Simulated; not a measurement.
# AlGaAs2: sliding across a plane, part 2 of 3

Aim: for AlGaAs2, slide the crystal rigidly across a (0 1 -1) plane.

DFT LDA, scalar-relativistic, plane waves, PAW. The steps go on from the part before.

**7. f = 0.667**

The input, input.yaml:

```yaml
crystal:
  lattice:
    - [2.0056614335, -3.4739075056, 0.0]
    - [2.0056614335, -1.1579691685, -6.5458783057]
    - [12.7026561229, 0.385835327, -4.3641370664]
  atoms:
    - { symbol: Al, position: [0.1802688966, -0.1520195834, 0.22910296] }
    - { symbol: Al, position: [0.2913688966, -0.3742529168, 0.5624362933] }
    - { symbol: Al, position: [0.4024688966, -0.5964862501, 0.8957696267] }
    - { symbol: Ga, position: [0.6251300813, 0.4579046313, 0.06255965] }
    - { symbol: Ga, position: [-0.2637699187, 0.235671298, 0.3958929833] }
    - { symbol: Ga, position: [-0.1526699187, 0.0134379647, 0.7292263167] }
    - { symbol: As, position: [-0.4585487599, 0.0004595334, 0.9374647467] }
    - { symbol: As, position: [0.3192512401, 0.4449262001, 0.27079808] }
    - { symbol: As, position: [0.4303512401, 0.2226928667, 0.6041314133] }
    - { symbol: As, position: [0.7641731131, 0.0546744165, 0.1042729767] }
    - { symbol: As, position: [-0.1247268869, -0.1675589169, 0.43760631] }
    - { symbol: As, position: [-0.0136268869, -0.3897922502, 0.7709396433] }
basis:
  ecutwfc: 420
kpoints:
  mp_grid: { grid: [7, 4, 3] }
hamiltonian:
  xc: lda
scf:
  occupations: { method: gaussian, width: 0.05 }
output:
  forces: true
  stress: true
  eigenvalues: true
```

Command:

```bash
> dft run input.yaml --threads 2 --pin off --max-ram 5120MiB --backend cpu --events-out ev --progress --plain --runs-dir out
```

Output, cut to the lines that bear on the results:

```text
[...]
SCF converged after 9 iterations
Free energy (F): -41302.891949 eV
[...]
E sigma→0 (E₀):  -41302.889816 eV
Entropy (-TS):   -0.004266 eV (-0.356 meV/atom)
Fermi energy:    7.265139 eV
[...]
--- Forces (eV/Å), atoms counted from 1 ---
  atom   1  Al     0.14909633     0.08934388     0.34101959
  atom   2  Al    -0.12711964    -0.07254293     0.03978282
  atom   3  Al     0.24858899     0.14729161    -0.38939666
[...]
  atom   5  Ga    -0.00621440    -0.00690451     0.03737288
  atom   6  Ga    -0.15621138    -0.09100766    -0.04449508
  atom   7  As     0.42900859     0.26193597     0.11550880
  atom   8  As     0.29029245     0.17563510     0.14034533
[...]
--- Stress (GPa, compression-positive) ---
       -1.124400       1.132711       1.545319
        1.132712      -2.377037       0.858400
        1.545319       0.858400      -1.400794
  P = ⅓ Tr σ = -1.6341 GPa (-16.341 kbar)
--- Band table (eV; the first three rows and the last of 43) ---
[...]
```

It took 46 s on 2 threads of Arm Neoverse V2, shared host; peak memory 0.95 GiB.

**8. Point f = 0.833**

The input, input.yaml:

```yaml
crystal:
  lattice:
    - [2.0056614335, -3.4739075056, 0.0]
    - [2.0056614335, -1.1579691685, -6.5458783057]
    - [13.3709425126, -0.3858353269, -5.4546803922]
  atoms:
    - { symbol: Al, position: [0.1421003434, -0.1901881366, 0.22910296] }
    - { symbol: Al, position: [0.1976670101, -0.4679548032, 0.5624362933] }
    - { symbol: Al, position: [0.2532336768, -0.7457214699, 0.8957696267] }
    - { symbol: Ga, position: [0.6147076437, 0.4474821937, 0.06255965] }
    - { symbol: Ga, position: [-0.3297256897, 0.169715527, 0.3958929833] }
    - { symbol: Ga, position: [-0.274159023, -0.1080511397, 0.7292263167] }
    - { symbol: As, position: [-0.6147303867, -0.1557220934, 0.9374647467] }
    - { symbol: As, position: [0.2741362799, 0.3998112399, 0.27079808] }
    - { symbol: As, position: [0.3297029466, 0.1220445733, 0.6041314133] }
    - { symbol: As, position: [0.7468012352, 0.0373025385, 0.1042729767] }
    - { symbol: As, position: [-0.1976320981, -0.2404641281, 0.43760631] }
    - { symbol: As, position: [-0.1420654315, -0.5182307948, 0.7709396433] }
basis:
  ecutwfc: 420
kpoints:
  mp_grid: { grid: [7, 4, 3] }
hamiltonian:
  xc: lda
scf:
  occupations: { method: gaussian, width: 0.05 }
output:
  forces: true
  stress: true
  eigenvalues: true
```

Command:

```bash
> dft run input.yaml --threads 2 --pin off --max-ram 5120MiB --backend cpu --events-out ev --progress --plain --runs-dir out
```

Output, cut to the lines that bear on the results:

```text
[...]
SCF converged after 8 iterations
Free energy (F): -41303.910824 eV
[...]
E sigma→0 (E₀):  -41303.910130 eV
Entropy (-TS):   -0.001389 eV (-0.116 meV/atom)
Fermi energy:    7.522126 eV
[...]
--- Forces (eV/Å), atoms counted from 1 ---
  atom   1  Al     0.19877046     0.42991782     0.15842845
  atom   2  Al    -0.13289538     0.08210361     0.18332554
  atom   3  Al    -0.64488039    -0.47464567     0.42534359
[...]
  atom   5  Ga     0.14817424     0.19290226    -0.14781013
  atom   6  Ga     0.14964610     0.13125850    -0.30753522
  atom   7  As    -0.86321483    -0.10956455     1.26088553
  atom   8  As     0.21228627    -0.21628678     0.02456999
[...]
--- Stress (GPa, compression-positive) ---
        1.119825       0.576944      -0.747230
        0.576944      -1.585561      -0.639780
       -0.747230      -0.639780      -2.327756
  P = ⅓ Tr σ = -0.9312 GPa (-9.312 kbar)
--- Band table (eV; the first three rows and the last of 43) ---
[...]
```

It took 41 s on 2 threads of Arm Neoverse V2, shared host; peak memory 0.96 GiB.

**9. f = 0.083**

The input, input.yaml:

```yaml
crystal:
  lattice:
    - [2.0056614335, -3.4739075056, 0.0]
    - [2.0056614335, -1.1579691685, -6.5458783057]
    - [10.3624503623, 3.0880721786, -0.5452716629]
  atoms:
    - { symbol: Al, position: [0.3139275634, -0.0183609166, 0.22910296] }
    - { symbol: Al, position: [0.6194942301, -0.0461275832, 0.5624362933] }
    - { symbol: Al, position: [0.9250608968, -0.0738942499, 0.8957696267] }
    - { symbol: Ga, position: [0.6616273812, 0.4944019312, 0.06255965] }
    - { symbol: Ga, position: [-0.0328059522, 0.4666352645, 0.3958929833] }
    - { symbol: Ga, position: [0.2727607145, 0.4388685978, 0.7292263167] }
    - { symbol: As, position: [0.0883681733, 0.5473764666, 0.9374647467] }
    - { symbol: As, position: [0.4772348399, 0.6029097999, 0.27079808] }
    - { symbol: As, position: [0.7828015066, 0.5751431333, 0.6041314133] }
    - { symbol: As, position: [0.8250059677, 0.115507271, 0.1042729767] }
    - { symbol: As, position: [0.1305726344, 0.0877406044, 0.43760631] }
    - { symbol: As, position: [0.436139301, 0.0599739377, 0.7709396433] }
basis:
  ecutwfc: 420
kpoints:
  mp_grid: { grid: [7, 4, 3] }
hamiltonian:
  xc: lda
scf:
  occupations: { method: gaussian, width: 0.05 }
output:
  forces: true
  stress: true
  eigenvalues: true
```

Command:

```bash
> dft run input.yaml --threads 2 --pin off --max-ram 5120MiB --backend cpu --events-out ev --progress --plain --runs-dir out
```

Output, cut to the lines that bear on the results:

```text
Warning: RAYON_NUM_THREADS=2 ignored (pool sized by the plan → 2); use --threads N
[...]
[... 5 set-up lines as earlier in the session ...]
[...]
Crystal: 12 atoms, lattice volume = 273.650 Å³
[...]
  atom   5  Ga    -0.03851322    -0.09981433     0.22065939
  atom   6  Ga    -0.20256670    -0.06509172     0.18676362
  atom   7  As    -0.42724776    -7.91645903    -2.07014175
  atom   8  As    -0.18734964     0.14709955     0.01558052
[...]
--- Stress (GPa, compression-positive) ---
       -4.332166       1.823141       1.763095
        1.823141       6.822204       2.484924
        1.763095       2.484924      -1.135096
  P = ⅓ Tr σ = 0.4516 GPa (4.516 kbar)
--- Band table (eV; the first three rows and the last of 43) ---
[...]
```

Run time: 44 s. Hardware: 2 threads of Arm Neoverse V2, shared host; peak memory 0.94 GiB.

**10. A run with other settings**

input.yaml, as its differences from that of step 9:

```diff
@@ -26,5 +26,7 @@
   occupations: { method: gaussian, width: 0.05 }
+  max_iter: 60
 output:
   forces: true
+  eigenvalues: true
   stress: true
-  eigenvalues: true
+total_charge: -4
```

Command:

```bash
> dft run input.yaml --threads 2 --pin off --max-ram 5120MiB --backend cpu --events-out ev --progress --plain --runs-dir out
```

Output, cut to the lines that bear on the results:

```text
Warning: RAYON_NUM_THREADS=2 ignored (pool sized by the plan → 2); use --threads N
[...]
[... 5 set-up lines as earlier in the session ...]
[...]
Crystal: 12 atoms, lattice volume = 273.650 Å³
[...]
  atom   5  Ga     0.02531426     0.09618266    -0.29408046
  atom   6  Ga     0.03829401     0.16863735    -0.12436660
  atom   7  As    -0.68647958    -7.88072105    -1.75797147
  atom   8  As    -0.07013000    -0.09250454    -0.23246322
[...]
--- Stress (GPa, compression-positive) ---
       -3.067234       1.588735       0.066050
        1.588735       4.441495       1.766376
        0.066050       1.766375      -2.741518
  P = ⅓ Tr σ = -0.4558 GPa (-4.558 kbar)
--- Band table (eV; the first three rows and the last of 43) ---
[...]
```

Run time: 66 s. Hardware: 2 threads of Arm Neoverse V2, shared host; peak memory 0.97 GiB.

**11. A look at that input**

The run converged and reported no error. That alone doesn't make the input a sound one.

The suspect setting: total_charge is -4. With this charge the calculation describes a differently charged system.

The way back: delete total_charge (the default then holds).

| run | ending | energy change | pressure (GPa) | gap (eV) | force (eV/Å) | cycles | time |
| --- | --- | --- | --- | --- | --- | --- | --- |
| step 9 | converged | - | 0.5 | 0.22 | 8.19 | 8 | 44 s |
| altered | converged | not comparable | -0.5 | 0.00 | 8.10 | 12 | 66 s |

A change of charge puts the total energy on another scale; the pressure goes from 0.5 to -0.5 GPa, the Fermi level moves into a band, so no gap parts filled from empty levels (it was 0.22 eV) and the largest force goes from 8.19 to 8.10 eV/Å. A charged periodic cell is neutralised by a uniform background, so its energy and pressure also depend on the cell's size. Cost: 12 SCF cycles against 8, 66 s against 44 s.

**12. At f = 0.250**

The input, input.yaml:

```yaml
crystal:
  lattice:
    - [2.0056614335, -3.4739075056, 0.0]
    - [2.0056614335, -1.1579691685, -6.5458783057]
    - [11.0311378842, 2.3159383371, -1.6364695764]
  atoms:
    - { symbol: Al, position: [0.2757361, -0.05655238, 0.22910296] }
    - { symbol: Al, position: [0.5257361, -0.1398857133, 0.5624362933] }
    - { symbol: Al, position: [0.7757361, -0.2232190467, 0.8957696267] }
    - { symbol: Ga, position: [0.6511986875, 0.4839732375, 0.06255965] }
    - { symbol: Ga, position: [-0.0988013125, 0.4006399042, 0.3958929833] }
    - { symbol: Ga, position: [0.1511986875, 0.3173065708, 0.7292263167] }
    - { symbol: As, position: [-0.0679072, 0.3911010933, 0.9374647467] }
    - { symbol: As, position: [0.4320928, 0.55776776, 0.27079808] }
    - { symbol: As, position: [0.6820928, 0.4744344267, 0.6041314133] }
    - { symbol: As, position: [0.8076236625, 0.0981249658, 0.1042729767] }
    - { symbol: As, position: [0.0576236625, 0.0147916325, 0.43760631] }
    - { symbol: As, position: [0.3076236625, -0.0685417008, 0.7709396433] }
basis:
  ecutwfc: 420
kpoints:
  mp_grid: { grid: [7, 4, 3] }
hamiltonian:
  xc: lda
scf:
  occupations: { method: gaussian, width: 0.05 }
output:
  forces: true
  stress: true
  eigenvalues: true
```

Command:

```bash
> dft run input.yaml --threads 2 --pin off --max-ram 5120MiB --backend cpu --events-out ev --progress --plain --runs-dir out
```

Output, cut to the lines that bear on the results:

```text
[...]
SCF converged after 10 iterations
Free energy (F): -41296.838523 eV
[...]
E sigma→0 (E₀):  -41296.834657 eV
Entropy (-TS):   -0.007734 eV (-0.644 meV/atom)
Fermi energy:    7.774910 eV
[...]
--- Forces (eV/Å), atoms counted from 1 ---
  atom   1  Al    -0.14985267     0.21414882    -0.18668873
  atom   2  Al    -0.06663342     0.01280219    -0.04536223
  atom   3  Al    -0.69029825    -0.78378122    -2.67428792
[...]
  atom   5  Ga     0.11466279     0.03493044     0.10027582
  atom   6  Ga    -0.36774706    -0.23264693     0.11152237
  atom   7  As   -13.75268391   -15.68078539     9.49148804
  atom   8  As     0.10166821     0.13204098     0.13773089
[...]
--- Stress (GPa, compression-positive) ---
        8.104937      10.184147      -4.005494
       10.184147      10.198617      -4.936571
       -4.005494      -4.936571       8.778079
  P = ⅓ Tr σ = 9.0272 GPa (90.272 kbar)
--- Band table (eV; the first three rows and the last of 43) ---
[...]
```

Run time: 54 s. Hardware: 2 threads of Arm Neoverse V2, shared host; peak memory 0.95 GiB.

**13. f = 0.417**

The input, input.yaml:

```yaml
crystal:
  lattice:
    - [2.0056614335, -3.4739075056, 0.0]
    - [2.0056614335, -1.1579691685, -6.5458783057]
    - [11.6998254062, 1.5438044955, -2.72766749]
  atoms:
    - { symbol: Al, position: [0.2375446366, -0.0947438434, 0.22910296] }
    - { symbol: Al, position: [0.4319779699, -0.2336438434, 0.5624362933] }
    - { symbol: Al, position: [0.6264113032, -0.3725438434, 0.8957696267] }
    - { symbol: Ga, position: [0.6407699938, 0.4735445438, 0.06255965] }
    - { symbol: Ga, position: [-0.1647966728, 0.3346445438, 0.3958929833] }
    - { symbol: Ga, position: [0.0296366605, 0.1957445438, 0.7292263167] }
    - { symbol: As, position: [-0.2241825733, 0.2348257201, 0.9374647467] }
    - { symbol: As, position: [0.3869507601, 0.5126257201, 0.27079808] }
    - { symbol: As, position: [0.5813840934, 0.3737257201, 0.6041314133] }
    - { symbol: As, position: [0.7902413573, 0.0807426606, 0.1042729767] }
    - { symbol: As, position: [-0.0153253094, -0.0581573394, 0.43760631] }
    - { symbol: As, position: [0.179108024, -0.1970573394, 0.7709396433] }
basis:
  ecutwfc: 420
kpoints:
  mp_grid: { grid: [7, 4, 3] }
hamiltonian:
  xc: lda
scf:
  occupations: { method: gaussian, width: 0.05 }
output:
  forces: true
  stress: true
  eigenvalues: true
```

Command:

```bash
> dft run input.yaml --threads 2 --pin off --max-ram 5120MiB --backend cpu --events-out ev --progress --plain --runs-dir out
```

Output, cut to the lines that bear on the results:

```text
[...]
SCF converged after 10 iterations
Free energy (F): -41295.872515 eV
[...]
E sigma→0 (E₀):  -41295.869587 eV
Entropy (-TS):   -0.005856 eV (-0.488 meV/atom)
Fermi energy:    7.311589 eV
[...]
--- Forces (eV/Å), atoms counted from 1 ---
  atom   1  Al     0.52412309     0.18884171     0.49371167
  atom   2  Al     0.01219402    -0.06059800     0.01698026
  atom   3  Al   -13.13846437    -3.13807456    -4.16826651
[...]
  atom   5  Ga     0.04433081     0.04429885    -0.06141635
  atom   6  Ga    -0.00972524    -0.07742338     0.28071787
  atom   7  As   -19.39742751    -4.75398650    -5.52393050
  atom   8  As     0.30854577     0.09865461     0.04639601
[...]
--- Stress (GPa, compression-positive) ---
       30.062330       8.995278       9.281491
        8.995279       0.556312       2.346202
        9.281491       2.346201       4.125680
  P = ⅓ Tr σ = 11.5814 GPa (115.814 kbar)
--- Band table (eV; the first three rows and the last of 43) ---
[...]
```

Run time: 52 s. Hardware: 2 threads of Arm Neoverse V2, shared host; peak memory 0.95 GiB.

**14. f = 0.583**

The input, input.yaml:

```yaml
crystal:
  lattice:
    - [2.0056614335, -3.4739075056, 0.0]
    - [2.0056614335, -1.1579691685, -6.5458783057]
    - [12.3681117958, 0.7721338416, -3.8182108157]
  atoms:
    - { symbol: Al, position: [0.1993760834, -0.1329123966, 0.22910296] }
    - { symbol: Al, position: [0.3382760834, -0.3273457299, 0.5624362933] }
    - { symbol: Al, position: [0.4771760834, -0.5217790632, 0.8957696267] }
    - { symbol: Ga, position: [0.6303475562, 0.4631221062, 0.06255965] }
    - { symbol: Ga, position: [-0.2307524438, 0.2686887728, 0.3958929833] }
    - { symbol: Ga, position: [-0.0918524438, 0.0742554395, 0.7292263167] }
    - { symbol: As, position: [-0.3803642001, 0.0786440933, 0.9374647467] }
    - { symbol: As, position: [0.3418357999, 0.4675107599, 0.27079808] }
    - { symbol: As, position: [0.4807357999, 0.2730774266, 0.6041314133] }
    - { symbol: As, position: [0.7728694794, 0.0633707827, 0.1042729767] }
    - { symbol: As, position: [-0.0882305206, -0.1310625506, 0.43760631] }
    - { symbol: As, position: [0.0506694794, -0.325495884, 0.7709396433] }
basis:
  ecutwfc: 420
kpoints:
  mp_grid: { grid: [7, 4, 3] }
hamiltonian:
  xc: lda
scf:
  occupations: { method: gaussian, width: 0.05 }
output:
  forces: true
  stress: true
  eigenvalues: true
```

Command:

```bash
> dft run input.yaml --threads 2 --pin off --max-ram 5120MiB --backend cpu --events-out ev --progress --plain --runs-dir out
```

Output, cut to the lines that bear on the results:

```text
[...]
SCF converged after 8 iterations
Free energy (F): -41303.261855 eV
[...]
E sigma→0 (E₀):  -41303.260319 eV
Entropy (-TS):   -0.003071 eV (-0.256 meV/atom)
Fermi energy:    7.308858 eV
[...]
--- Forces (eV/Å), atoms counted from 1 ---
  atom   1  Al     0.02310179    -0.08071793     0.21904494
  atom   2  Al    -0.01954824    -0.10242855    -0.00146044
  atom   3  Al    -0.64080844     0.41168790    -0.04620334
[...]
  atom   5  Ga    -0.01600137     0.02057772     0.06032813
  atom   6  Ga     0.05925812    -0.43291959     0.04482151
  atom   7  As    -0.14600055     0.30450619     0.11511089
  atom   8  As     0.10822865    -0.22832581     0.08938168
[...]
--- Stress (GPa, compression-positive) ---
       -0.478016       0.681659       0.823648
        0.681659       0.014153      -0.428149
        0.823648      -0.428149      -1.310522
  P = ⅓ Tr σ = -0.5915 GPa (-5.915 kbar)
--- Band table (eV; the first three rows and the last of 43) ---
[...]
```

Run time: 44 s. Hardware: 2 threads of Arm Neoverse V2, shared host; peak memory 0.96 GiB.

**15. f = 0.750**

The input, input.yaml:

```yaml
crystal:
  lattice:
    - [2.0056614335, -3.4739075056, 0.0]
    - [2.0056614335, -1.1579691685, -6.5458783057]
    - [13.0367993178, 0.0, -4.9094087293]
  atoms:
    - { symbol: Al, position: [0.16118462, -0.17110386, 0.22910296] }
    - { symbol: Al, position: [0.2445179533, -0.42110386, 0.5624362933] }
    - { symbol: Al, position: [0.3278512867, -0.67110386, 0.8957696267] }
    - { symbol: Ga, position: [0.6199188625, 0.4526934125, 0.06255965] }
    - { symbol: Ga, position: [-0.2967478042, 0.2026934125, 0.3958929833] }
    - { symbol: Ga, position: [-0.2134144708, -0.0473065875, 0.7292263167] }
    - { symbol: As, position: [-0.5366395733, -0.07763128, 0.9374647467] }
    - { symbol: As, position: [0.29669376, 0.42236872, 0.27079808] }
    - { symbol: As, position: [0.3800270933, 0.17236872, 0.6041314133] }
    - { symbol: As, position: [0.7554871742, 0.0459884775, 0.1042729767] }
    - { symbol: As, position: [-0.1611794925, -0.2040115225, 0.43760631] }
    - { symbol: As, position: [-0.0778461592, -0.4540115225, 0.7709396433] }
basis:
  ecutwfc: 420
kpoints:
  mp_grid: { grid: [7, 4, 3] }
hamiltonian:
  xc: lda
scf:
  occupations: { method: gaussian, width: 0.05 }
output:
  forces: true
  stress: true
  eigenvalues: true
```

Command:

```bash
> dft run input.yaml --threads 2 --pin off --max-ram 5120MiB --backend cpu --events-out ev --progress --plain --runs-dir out
```

Output, cut to the lines that bear on the results:

```text
[...]
SCF converged after 8 iterations
Free energy (F): -41302.952978 eV
[...]
E sigma→0 (E₀):  -41302.950958 eV
Entropy (-TS):   -0.004039 eV (-0.337 meV/atom)
Fermi energy:    7.259525 eV
[...]
--- Forces (eV/Å), atoms counted from 1 ---
  atom   1  Al     0.24347820     0.34057652     0.25293071
  atom   2  Al    -0.15628292     0.01973748     0.09977300
  atom   3  Al     0.04321183     0.12083710    -0.03561411
[...]
  atom   5  Ga     0.04137507     0.10223795    -0.02826030
  atom   6  Ga    -0.13062605     0.12799877    -0.17030681
  atom   7  As    -0.11275045    -0.05631373     1.14985022
  atom   8  As     0.37361641     0.09287297     0.03521029
[...]
--- Stress (GPa, compression-positive) ---
        0.254757       0.721592      -0.056495
        0.721593      -2.827593       0.270458
       -0.056495       0.270458      -2.084455
  P = ⅓ Tr σ = -1.5524 GPa (-15.524 kbar)
--- Band table (eV; the first three rows and the last of 43) ---
[...]
```

Run time: 42 s. Hardware: 2 threads of Arm Neoverse V2, shared host; peak memory 0.96 GiB.

**16. Changing settings: ecutwfc 500 eV, xc pbe**

input.yaml, as its differences from that of step 15:

```diff
@@ -19,3 +19,3 @@
 basis:
-  ecutwfc: 420
+  ecutwfc: "500 eV"
 kpoints:
@@ -23,3 +23,3 @@
 hamiltonian:
-  xc: lda
+  xc: pbe
 scf:
@@ -28,3 +28,3 @@
   forces: true
+  eigenvalues: true
   stress: true
-  eigenvalues: true
```

Command:

```bash
> dft run input.yaml --threads 2 --pin off --max-ram 5120MiB --backend cpu --events-out ev --progress --plain --runs-dir out
```

Output, cut to the lines that bear on the results:

```text
Warning: RAYON_NUM_THREADS=2 ignored (pool sized by the plan → 2); use --threads N
[...]
[... 4 set-up lines as earlier in the session ...]
Functional definition: PBE
[...]
Crystal: 12 atoms, lattice volume = 273.650 Å³
[...]
  atom   5  Ga     0.04358449     0.10298726    -0.03678429
  atom   6  Ga    -0.13331872     0.13213048    -0.18448746
  atom   7  As    -0.04364198    -0.00559991     1.14682628
  atom   8  As     0.37622904     0.08973593    -0.05394549
[...]
--- Stress (GPa, compression-positive) ---
        4.480278       0.900685      -0.034374
        0.900685       1.267275       0.227123
       -0.034375       0.227128       2.366091
  P = ⅓ Tr σ = 2.7045 GPa (27.045 kbar)
--- Band table (eV; the first three rows and the last of 43) ---
[...]
```

Run time: 53 s. Hardware: 2 threads of Arm Neoverse V2, shared host; peak memory 1.2 GiB.

| run | ending | energy change | pressure (GPa) | gap (eV) | force (eV/Å) | cycles | time |
| --- | --- | --- | --- | --- | --- | --- | --- |
| step 15 | converged | - | -1.6 | 0.00 | 1.16 | 8 | 42 s |
| variant | converged | not comparable | 2.7 | 0.00 | 1.15 | 8 | 53 s |

Total energies don't compare across a change of functional; the pressure goes from -1.6 to 2.7 GPa. The cutoff changed too.

[end of part 2 of 3]
